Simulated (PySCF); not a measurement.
# C₁₁H₂₇ClS₂Si₂: NMR shifts

Aim: compute the NMR shifts of C₁₁H₂₇ClS₂Si₂ (`CCCCS[Si](C)(C)[Si@@](C)(Cl)SCCCC`).

Programs: PySCF 2.14.0, with routines of our own; each step states its level. All values are computed. Atoms count from 0.

**The experiment to reproduce.**

From U. Herzog, Habilitationsschrift, TU Bergakademie Freiberg, 2002/2003, for a solution: ²⁹Si shift of Si8 against TMS 23.1 ppm; ²⁹Si shift of Si5 against TMS -1.2 ppm.

The results are compared with them further down.

## 1. The starting structure

43 atoms, charge 0, multiplicity 1; geometry from: GFN2-xTB.

## 2. NMR shifts: GIAO KT3/pcSseg-1

The job: settings as JSON, then the geometry in Å.

```
{"job": {"kind": "nmr", "xc": "KT3", "basis": "pcSseg-1", "pop": false}, "charge": 0, "multiplicity": 1}
C     -6.840341     1.458775     0.777390
C     -6.049874     0.343976     0.104289
C     -4.698881     0.843199    -0.404769
C     -3.907449    -0.267874    -1.073277
S     -2.304175     0.340561    -1.716225
Si    -0.934553    -0.264522    -0.142988
C     -1.563777     0.341784     1.555508
C     -0.842180    -2.170678    -0.133472
Si     1.101806     0.622404    -0.787863
C      1.674933     0.168702    -2.552961
Cl     1.206685     2.656549    -0.642467
S      2.542128    -0.200963     0.613808
C      4.009819     0.817140     0.198393
C      5.205998     0.442399     1.056619
C      5.722488    -0.960933     0.753262
C      6.965070    -1.290750     1.569015
H     -7.026342     2.269104     0.076565
H     -6.289123     1.860281     1.624624
H     -7.797258     1.087262     1.135503
H     -6.624768    -0.056057    -0.733787
H     -5.889876    -0.471130     0.814568
H     -4.120162     1.250114     0.426543
H     -4.850980     1.649378    -1.125069
H     -3.708220    -1.085787    -0.383196
H     -4.443304    -0.657594    -1.938488
H     -2.498852    -0.135551     1.840319
H     -1.723860     1.417146     1.561010
H     -0.831766     0.114911     2.325214
H     -1.787343    -2.634071     0.138286
H     -0.091756    -2.507197     0.575214
H     -0.564701    -2.548538    -1.113977
H      0.926929     0.469247    -3.281341
H      2.610762     0.657360    -2.818367
H      1.821410    -0.903905    -2.651861
H      3.726418     1.857227     0.358650
H      4.232249     0.657490    -0.856562
H      4.926381     0.509406     2.109840
H      5.999501     1.171855     0.869618
H      4.932832    -1.680949     0.974721
H      5.954453    -1.034859    -0.312208
H      6.749742    -1.228301     2.633239
H      7.311972    -2.296458     1.345750
H      7.768676    -0.593221     1.341373
```

Method: GIAO KT3/pcSseg-1 NMR shielding, non-relativistic, gas phase.

Started as:

```
$ OMP_NUM_THREADS=1 python large_run.py task.json out
```

The driver reads the jobs from task.json and runs them one after another.

The program printed:

```text
start: PBE on a coarse grid of 35115 points
cycle   1  E = -2269.1412824767  dE =  8.605e-01  |g| = 1.068e+00  |ddm| = 5.938e+00
cycle   2  E = -2268.6754845412  dE =  4.658e-01  |g| = 1.677e+00  |ddm| = 2.658e+00
cycle   3  E = -2269.4381868930  dE = -7.627e-01  |g| = 2.034e-01  |ddm| = 1.873e+00
cycle   4  E = -2269.4500356933  dE = -1.185e-02  |g| = 7.529e-02  |ddm| = 4.513e-01
cycle   5  E = -2269.4514444836  dE = -1.409e-03  |g| = 2.715e-02  |ddm| = 1.217e-01
cycle   6  E = -2269.4516268153  dE = -1.823e-04  |g| = 5.671e-03  |ddm| = 3.930e-02
final grid: 297323 points
cycle   7  E = -2291.4904711066  dE = -5.580e-02  |g| = 2.785e-01  |ddm| = 6.590e-01
cycle   8  E = -2291.4905567585  dE = -8.565e-05  |g| = 1.737e-01  |ddm| = 3.904e-01
cycle   9  E = -2291.4940147297  dE = -3.458e-03  |g| = 7.197e-02  |ddm| = 3.230e-01
cycle  10  E = -2291.4955510468  dE = -1.536e-03  |g| = 9.542e-03  |ddm| = 1.229e-01
cycle  11  E = -2291.4955775801  dE = -2.653e-05  |g| = 2.045e-03  |ddm| = 1.718e-02
cycle  12  E = -2291.4955801584  dE = -2.578e-06  |g| = 1.153e-03  |ddm| = 4.428e-03
cycle  13  E = -2291.4955803819  dE = -2.235e-07  |g| = 1.707e-04  |ddm| = 1.571e-03
cycle  14  E = -2291.4955798135  dE =  5.684e-07  |g| = 7.996e-05  |ddm| = 2.740e-04
converged SCF energy = -2291.4955798135

GIAO shielding tensors (ppm)
atom      isotropic    diamagn.    paramagn.     s11        s22        s33       span
  0 C      166.828     239.551     -72.723    155.139    159.503    185.842     30.703
  1 C      155.122     246.500     -91.378    142.881    152.820    169.664     26.784
  2 C      140.198     252.730    -112.531    113.417    133.193    173.985     60.567
  3 C      150.590     260.939    -110.349    126.345    152.686    172.739     46.394
  4 S      612.678    1068.720    -456.042    492.157    574.398    771.479    279.322
  5 Si     359.710     887.995    -528.285    311.940    379.287    387.902     75.962
  6 C      184.005     259.312     -75.307    174.977    185.319    191.720     16.743
  7 C      182.868     259.046     -76.178    170.395    185.240    192.969     22.574
  8 Si     334.189     886.452    -552.263    298.657    335.551    368.359     69.702
  9 C      177.201     258.077     -80.876    157.683    179.340    194.581     36.898
 10 Cl     932.069    1156.577    -224.508    838.124    942.340   1015.743    177.619
 11 S      591.965    1070.713    -478.748    535.536    547.779    692.580    157.044
 12 C      149.053     259.973    -110.920    129.815    156.117    161.229     31.413
 13 C      146.951     254.620    -107.670    133.188    144.470    163.194     30.007
 14 C      155.132     248.089     -92.957    140.242    159.437    165.718     25.476
 15 C      167.030     238.600     -71.570    155.810    159.047    186.234     30.424
 16 H       30.784      23.952       6.832     26.771     29.067     36.513      9.742
 17 H       30.838      28.257       2.581     26.467     30.278     35.769      9.302
 18 H       30.478      19.057      11.421     25.875     27.518     38.040     12.165
 19 H       30.476      26.796       3.681     25.445     30.663     35.321      9.875
 20 H       30.505      31.524      -1.018     25.778     31.594     34.144      8.366
 21 H       30.416      38.432      -8.016     25.045     30.960     35.243     10.198
 22 H       30.123      35.930      -5.807     25.607     31.335     33.426      7.819
 23 H       29.441      39.750     -10.309     23.230     31.507     33.586     10.357
 24 H       29.219      36.537      -7.318     22.322     29.477     35.858     13.535
 25 H       31.329      36.047      -4.718     26.777     30.034     37.175     10.398
 26 H       31.279      36.578      -5.300     27.697     29.428     36.711      9.014
 27 H       31.313      36.838      -5.524     25.967     30.067     37.906     11.939
 28 H       31.092      34.864      -3.773     25.973     30.106     37.196     11.223
 29 H       31.558      36.909      -5.351     26.422     30.378     37.873     11.451
 30 H       31.641      36.158      -4.517     27.949     29.376     37.599      9.650
 31 H       31.036      34.818      -3.782     26.175     30.029     36.902     10.727
 32 H       30.661      33.195      -2.534     26.066     29.738     36.180     10.115
 33 H       31.547      35.939      -4.391     28.311     28.733     37.598      9.287
 34 H       28.453      37.660      -9.207     20.274     31.855     33.229     12.955
 35 H       29.182      37.723      -8.541     22.544     31.012     33.990     11.446
 36 H       30.212      36.463      -6.251     25.573     30.962     34.099      8.526
 37 H       29.897      31.043      -1.145     24.380     29.592     35.719     11.339
 38 H       29.696      37.079      -7.383     23.143     31.397     34.549     11.406
 39 H       30.612      31.842      -1.230     25.271     32.039     34.525      9.254
 40 H       30.837      25.453       5.384     26.534     29.409     36.568     10.034
 41 H       30.420      22.333       8.087     25.727     27.878     37.655     11.929
 42 H       30.811      20.977       9.834     26.604     28.830     36.999     10.396
```

It took 80 s on 1 thread of Arm Neoverse N1, shared host; peak memory 0.56 GiB.

The references, computed at this level on geometries of the same kind, shield at (ppm): ¹H TMS 31.76, ¹³C TMS 184.7, ²⁹Si TMS 361.7. Their shielding less the atom's gives the shift. The references are single molecules in the gas phase. Atoms listed in one row are averaged.

```csv
atoms,environment,σ (ppm),δ (ppm),measured
C2,sp3 CH2,140.2,44.5,–
C13,sp3 CH2,147.0,37.8,–
C12,sp3 CH2 bonded to S,149.1,35.7,–
C3,sp3 CH2 bonded to S,150.6,34.1,–
C1,sp3 CH2,155.1,29.6,–
C14,sp3 CH2,155.1,29.6,–
C0,methyl carbon,166.8,17.9,–
C15,methyl carbon,167.0,17.7,–
C9,methyl carbon bonded to Si,177.2,7.5,–
C7,methyl carbon bonded to Si,182.9,1.9,–
C6,methyl carbon bonded to Si,184.0,0.7,–
H34,hydrogen on an sp3 CH2 bonded to S,28.45,3.31,–
H35,hydrogen on an sp3 CH2 bonded to S,29.18,2.58,–
H24,hydrogen on an sp3 CH2 bonded to S,29.22,2.54,–
H23,hydrogen on an sp3 CH2 bonded to S,29.44,2.32,–
H38,hydrogen on an sp3 CH2,29.70,2.06,–
H37,hydrogen on an sp3 CH2,29.90,1.86,–
H22,hydrogen on an sp3 CH2,30.12,1.64,–
H36,hydrogen on an sp3 CH2,30.21,1.55,–
H21,hydrogen on an sp3 CH2,30.42,1.34,–
H19,hydrogen on an sp3 CH2,30.48,1.28,–
H20,hydrogen on an sp3 CH2,30.51,1.25,–
H39,hydrogen on an sp3 CH2,30.61,1.15,–
"H40, H41, H42",hydrogen on a methyl carbon,30.69,1.07,–
"H16, H17, H18",hydrogen on a methyl carbon,30.70,1.06,–
"H31, H32, H33",hydrogen on a methyl carbon bonded to Si,31.08,0.68,–
"H25, H26, H27",hydrogen on a methyl carbon bonded to Si,31.31,0.45,–
"H28, H29, H30",hydrogen on a methyl carbon bonded to Si,31.43,0.33,–
S11,"sulfur bonded to C, Si",592,–,–
S4,"sulfur bonded to C, Si",613,–,–
Si8,"silicon bonded to C, Cl, S, Si",334.2,27.5,23.1
Si5,"silicon bonded to 2 C, S, Si",359.7,2.0,-1.2
Cl10,chlorine bonded to Si,932,–,–
```

Measured data from: solution; U. Herzog, Habilitationsschrift, TU Bergakademie Freiberg, 2002/2003, against TMS.

## 3. What came out

```
                                                             quantity                                                                                            value
                                ¹³C shifts against TMS (KT3/pcSseg-1)                                44.5, 37.8, 35.7, 34.1, 29.6, 29.6, 17.9, 17.7, 7.5, 1.9, 0.7 ppm
¹H shifts against TMS (KT3/pcSseg-1, means over atoms taken as alike)  3.31, 2.58, 2.54, 2.32, 2.06, 1.86, 1.64, 1.55, 1.34, 1.28, 1.25, 1.15, 1.07, 1.06 ppm and more
                               ²⁹Si shifts against TMS (KT3/pcSseg-1)                                                                                    27.5, 2.0 ppm
                                   shieldings of S, Cl (KT3/pcSseg-1)                                                              S11 592.0, S4 612.7, Cl10 932.1 ppm
                             measured, and computed on the same scale                                                            Si8 δ 23.1, 27.5; Si5 δ -1.2, 2.0 ppm
```

**Reading.** At KT3/pcSseg-1: Shielding is most anisotropic at S4 (span 279 ppm, paramagnetic term -456 ppm). Against the measured ²⁹Si shifts the unscaled results are off by 3.8 ppm on average (signed mean +3.8, 2 signals). Vibration, temperature and solvent are missing from the calculation, and it holds one conformer, so part of the miss against the measured shifts is not the functional's.
